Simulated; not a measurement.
# C3H6AgN: a spread of methods and bases, part 2 of 2

Gaussian basis; the settings change from run to run. Earlier steps stand in the parts before.

### Step 7. RPA/def2-TZVP

Set apart from the defaults: the search for lower states set to off.

The input, in.yaml:

```yaml
crystal:
  periodic: [false, false, false]
  atoms:
    - {symbol: C, position_ang: [-0.066731, 1.412989, 2.939578]}
    - {symbol: C, position_ang: [-0.033101, 0.785387, 1.638866]}
    - {symbol: N, position_ang: [-0.006568, 0.287865, 0.607802]}
    - {symbol: Ag, position_ang: [0.039606, -0.633582, -1.300507]}
    - {symbol: C, position_ang: [0.083498, -1.532445, -3.161543]}
    - {symbol: H, position_ang: [0.915927, 1.822482, 3.178309]}
    - {symbol: H, position_ang: [-0.800547, 2.220338, 2.941747]}
    - {symbol: H, position_ang: [-0.341555, 0.678162, 3.697736]}
    - {symbol: H, position_ang: [0.405291, -2.573571, -3.077507]}
    - {symbol: H, position_ang: [0.778150, -1.009833, -3.824029]}
    - {symbol: H, position_ang: [-0.908570, -1.514692, -3.619853]}
basis:
  gaussian: {orbitals: def2-TZVP}
hamiltonian: {xc: {name: PBE}}
correlation: {method: rpa}
scf: {lower_state_search: off}
```

Run with:

```
$ dft run in.yaml --threads 4 --pin off --events-out ev --progress --plain --max-ram 10444MiB
```

The program printed, cut to the lines that bear on the results:

```text
Functional definition: PBE
  name "PBE"
  cite "Perdew, Burke & Ernzerhof, Phys. Rev. Lett. 77, 3865 (1996) doi:10.1103/PhysRevLett.77.3865"
  parent pbe
[...]
1473 factors; integrals over basis functions are off by at most 1.1e-3 eV
[...]
mean field -8694.40569463 eV, -319.5135159977 hartree, gradient 6.0e-6 eV, S^2 0.000000; 0 other end points of the search recorded, 0 dependent functions left out
4 core orbitals not correlated: weight in the atoms' cores, before any rotation towards them, 1.000 or more for the frozen orbitals, at most 0.000 for the correlated occupied ones
reference -8643.27282423 eV, -317.6344176698 hartree; 21, 21 occupied and 175, 175 virtual orbitals, 1473 factors
Total energy: -8691.44028127 eV, -319.4045390669 hartree
Checks for a lower state left out: stability, starts, cluster_reference, orbital_swaps, neighbouring_geometries, increment
```

It took 3.3 s on 4 threads of Arm Neoverse V2, shared host.

### Step 8. RPBE/def2-TZVPD

Set apart from the defaults: a point charge of 0.50 e beside it, D3(BJ) dispersion.

in.yaml: that of step 7 with these lines changed.

```diff
@@ -15,5 +15,3 @@
 basis:
-  gaussian: {orbitals: def2-TZVP}
-hamiltonian: {xc: {name: PBE}}
-correlation: {method: rpa}
-scf: {lower_state_search: off}
+  gaussian: {orbitals: def2-TZVPD, point_charges: [{charge: 0.50, position_ang: [3.759, -0.144, -0.153]}]}
+hamiltonian: {xc: {name: RPBE}, dispersion: d3bj}
```

Launched as before.

The program printed:

```text
Functional definition: RPBE
  name "RPBE"
  cite "Hammer, Hansen & Nørskov, Phys. Rev. B 59, 7413 (1999) doi:10.1103/PhysRevB.59.7413"
  cite "Perdew, Burke & Ernzerhof, Phys. Rev. Lett. 77, 3865 (1996) doi:10.1103/PhysRevLett.77.3865"
  parameter kappa = 0.804
  parameter beta = 0.06672455060314922
  exchange = rpbe_x(kappa = kappa, mu = beta*pi^2/3)
  correlation = pbe_c(beta = beta)
1360 factors; their error is unknown
mean field evaluation 1: about -8684.2167 eV, gradient 9.0e1 eV
mean field evaluation 2: about -8601.0215 eV, gradient 1.7e2 eV
mean field evaluation 4: about -8700.6969 eV, gradient 3.2e1 eV
mean field evaluation 8: about -8702.6965 eV, gradient 5.7e-1 eV
mean field evaluation 16: about -8702.6611 eV, gradient 1.8e-3 eV
mean field -8702.66114967 eV, -319.8168983749 hartree, gradient 5.9e-5 eV, S^2 0.000000; 0 other end points of the search recorded, 0 dependent functions left out
reference -8702.66120492 eV, -319.8169004053 hartree; 25, 25 occupied and 217, 217 virtual orbitals, 1360 factors
Total energy: -8703.80066018 eV, -319.8587746135 hartree
```

Run time: 2.3 s. Hardware: 4 threads of Arm Neoverse V2, shared host.

### Step 9. CAM-B3LYP/def2-SVPD

Set apart from the defaults: D3(BJ) dispersion.

in.yaml: that of step 8 with these lines changed.

```diff
@@ -15,3 +15,4 @@
 basis:
-  gaussian: {orbitals: def2-TZVPD, point_charges: [{charge: 0.50, position_ang: [3.759, -0.144, -0.153]}]}
-hamiltonian: {xc: {name: RPBE}, dispersion: d3bj}
+  gaussian: {orbitals: def2-SVPD}
+hamiltonian: {xc: {name: CAM-B3LYP}, dispersion: d3bj}
+output: {forces: true}
```

Same command.

The program printed, cut to the lines that bear on the results:

```text
Functional definition: CAM-B3LYP
  name "CAM-B3LYP"
  cite "Yanai, Tew & Handy, Chem. Phys. Lett. 393, 51 (2004) doi:10.1016/j.cplett.2004.06.011"
  cite "Iikura, Tsuneda, Yanai & Hirao, J. Chem. Phys. 115, 3540 (2001) doi:10.1063/1.1383587"
  cite "Becke, Phys. Rev. A 38, 3098 (1988) doi:10.1103/PhysRevA.38.3098"
  cite "Lee, Yang & Parr, Phys. Rev. B 37, 785 (1988) doi:10.1103/PhysRevB.37.785"
  cite "Vosko, Wilk & Nusair, Can. J. Phys. 58, 1200 (1980) doi:10.1139/p80-159"
[...]
  # Exact exchange under (alpha + beta erf(omega r))/r, Becke's under what is left of 1/r.
[...]
1393 factors; their error is unknown
524 factors; integrals over basis functions are off by at most 1.7e-5 eV
[...]
mean field -8690.52699998 eV, -319.3709765983 hartree, gradient 2.8e-5 eV, S^2 0.000000; 0 other end points of the search recorded, 0 dependent functions left out
[...]
Atom 1 at    -0.033101     0.785387     1.638866 Å, force    -0.000113     0.015647     0.032077 eV/Å
Atom 2 at    -0.006568     0.287865     0.607802 Å, force     0.004185    -0.085839    -0.177718 eV/Å
Atom 3 at     0.039606    -0.633582    -1.300507 Å, force     0.000627    -0.013861    -0.028673 eV/Å
Atom 4 at     0.083498    -1.532445    -3.161543 Å, force    -0.004589     0.097200     0.201176 eV/Å
Atom 5 at     0.915927     1.822482     3.178309 Å, force     0.189151     0.080134     0.048599 eV/Å
Atom 6 at    -0.800547     2.220338     2.941747 Å, force    -0.141241     0.156867     0.003576 eV/Å
Atom 7 at    -0.341555     0.678162     3.697736 Å, force    -0.052910    -0.139875     0.149013 eV/Å
Atom 8 at     0.405291    -2.573571    -3.077507 Å, force     0.063969    -0.221180    -0.018462 eV/Å
Atom 9 at     0.778150    -1.009833    -3.824029 Å, force     0.137183     0.085693    -0.164954 eV/Å
Atom 10 at    -0.908570    -1.514692    -3.619853 Å, force    -0.193780    -0.013398    -0.124886 eV/Å
Dipole moment:    -0.043075     0.838742     1.737484 e Å
```

It took 2.8 s on 4 threads of Arm Neoverse V2, shared host.

Largest force 0.231 eV/Å, dipole 9.27 D.

### Step 10. B2GP-PLYP/def2-TZVPP

This run has charge +1, multiplicity 2, coordinates scaled by 1.12, density fitting with def2-universal-jkfit, a grid of angular degree 47.

The input, in.yaml:

```yaml
crystal:
  periodic: [false, false, false]
  atoms:
    - {symbol: C, position_ang: [-0.074738, 1.582548, 3.292327]}
    - {symbol: C, position_ang: [-0.037073, 0.879634, 1.835530]}
    - {symbol: N, position_ang: [-0.007356, 0.322409, 0.680738]}
    - {symbol: Ag, position_ang: [0.044358, -0.709612, -1.456568]}
    - {symbol: C, position_ang: [0.093518, -1.716338, -3.540928]}
    - {symbol: H, position_ang: [1.025839, 2.041180, 3.559707]}
    - {symbol: H, position_ang: [-0.896612, 2.486779, 3.294757]}
    - {symbol: H, position_ang: [-0.382542, 0.759541, 4.141464]}
    - {symbol: H, position_ang: [0.453926, -2.882399, -3.446808]}
    - {symbol: H, position_ang: [0.871528, -1.131013, -4.282912]}
    - {symbol: H, position_ang: [-1.017599, -1.696455, -4.054236]}
basis:
  gaussian: {orbitals: def2-TZVPP, fitting: {mean_field: def2-universal-jkfit}, final_grid: {core_spheres: 20, valence_spheres: 16, degree: 47}}
total_charge: 1
magnetization: {spin_polarized: true, initial_magnetization: 1}
hamiltonian: {xc: {name: B2GP-PLYP}}
output: {forces: true}
```

Same command.

The program printed, cut to the lines that bear on the results:

```text
Functional definition: B2GP-PLYP
  name "B2GP-PLYP"
  cite "Karton, Tarnopolsky, Lamère, Schatz & Martin, J. Phys. Chem. A 112, 12868 (2008) doi:10.1021/jp801805p"
  cite "Becke, Phys. Rev. A 38, 3098 (1988) doi:10.1103/PhysRevA.38.3098"
  cite "Lee, Yang & Parr, Phys. Rev. B 37, 785 (1988) doi:10.1103/PhysRevB.37.785"
[...]
665 factors; integrals over basis functions are off by at most 1.4e0 eV
[...]
mean field -8666.78001990 eV, -318.4982911768 hartree, gradient 4.8e-6 eV, S^2 0.761705; 2 other end points of the search recorded, 0 dependent functions left out
4 core orbitals not correlated: weight in the atoms' cores, before any rotation towards them, 1.000 or more for the frozen orbitals, at most 0.000 for the correlated occupied ones
reference -8666.78017653 eV, -318.4982969328 hartree; 21, 20 occupied and 239, 240 virtual orbitals, 665 factors
[...]
Atom 1 at    -0.037073     0.879634     1.835530 Å, force     0.149175    -2.807424    -5.817885 eV/Å
Atom 2 at    -0.007356     0.322409     0.680738 Å, force    -0.214887     4.001979     8.294334 eV/Å
Atom 3 at     0.044358    -0.709612    -1.456568 Å, force    -0.006452     0.121573     0.251934 eV/Å
Atom 4 at     0.093518    -1.716338    -3.540928 Å, force     0.099276    -2.039799    -4.223135 eV/Å
Atom 5 at     1.025839     2.041180     3.559707 Å, force    -2.940807    -1.339333    -0.946675 eV/Å
Atom 6 at    -0.896612     2.486779     3.294757 Å, force     2.206635    -2.532258    -0.236902 eV/Å
Atom 7 at    -0.382542     0.759541     4.141464 Å, force     0.830192     2.092483    -2.504013 eV/Å
Atom 8 at     0.453926    -2.882399    -3.446808 Å, force    -0.906492     3.204613     0.435051 eV/Å
Atom 9 at     0.871528    -1.131013    -4.282912 Å, force    -1.938668    -1.124227     2.501620 eV/Å
Atom 10 at    -1.017599    -1.696455    -4.054236 Å, force     2.730637     0.273351     1.936415 eV/Å
Dipole moment:    -0.008378     0.141780     0.294181 e Å
```

It took 40 s on 4 threads of Arm Neoverse V2, shared host; peak memory 1.2 GiB.

Largest force 9.212 eV/Å, ⟨S²⟩ 0.762.

### Step 11. All runs side by side

| level | charge | multiplicity | geometry | functions | energy (eV) | time |
| --- | --- | --- | --- | --- | --- | --- |
| B2PLYP/x2c-TZVPPall | 0 | 1 | relaxed | 287 | -149327.990 | 31 s |
| revPBE0/def2-SVP | 0 | 1 | relaxed | 117 | -8692.940 | 5.5 s |
| wPBEh/def2-TZVP | 0 | 1 | relaxed | 200 | -8694.542 | 3.3 s |
| revPBE/def2-mTZVPP | 0 | 1 | relaxed | 144 | -8700.238 | 1.3 s |
| r2SCAN50/def2-mTZVPP | 0 | 3 | relaxed | 144 | -8690.694 | 78 s |
| RPA/def2-TZVP | 0 | 1 | relaxed | 200 | -8691.440 | 3.3 s |
| RPBE/def2-TZVPD | 0 | 1 | relaxed, point charge | 242 | -8703.801 | 2.3 s |
| CAM-B3LYP/def2-SVPD | 0 | 1 | relaxed | 162 | -8690.686 | 2.8 s |
| B2GP-PLYP/def2-TZVPP | 1 | 2 | scaled | 264 | -8681.956 | 40 s |

### Step 12. Outcome

This closing draws on all 2 parts.

```
                                         quantity                       value
                                             runs                           9
                                         quickest   revPBE/def2-mTZVPP, 1.3 s
                                          slowest  r2SCAN50/def2-mTZVPP, 78 s
spread of total energies, same state and geometry                 140637.3 eV
                  dipole, same state and geometry              8.33 to 9.27 D
```

**Reading.** Run time spans a factor of 60, from revPBE/def2-mTZVPP to r2SCAN50/def2-mTZVPP. The jobs differ in tasks and options as well as level. Total energies at one charge and spin differ by 140637 eV between levels, so only differences within one level mean anything. Some of these runs are scalar-relativistic and others not, which shifts the totals of all-electron atoms past neon by eV; core potentials, where a basis has them, take the core out of the total altogether. At the PBE0-D4/def2-TZVP geometry and in the same state, runs without warnings or point charges leave forces up to 1.93 eV/Å (revPBE/def2-mTZVPP). At that geometry and state the dipole changes by 11 % between the lowest and highest value.
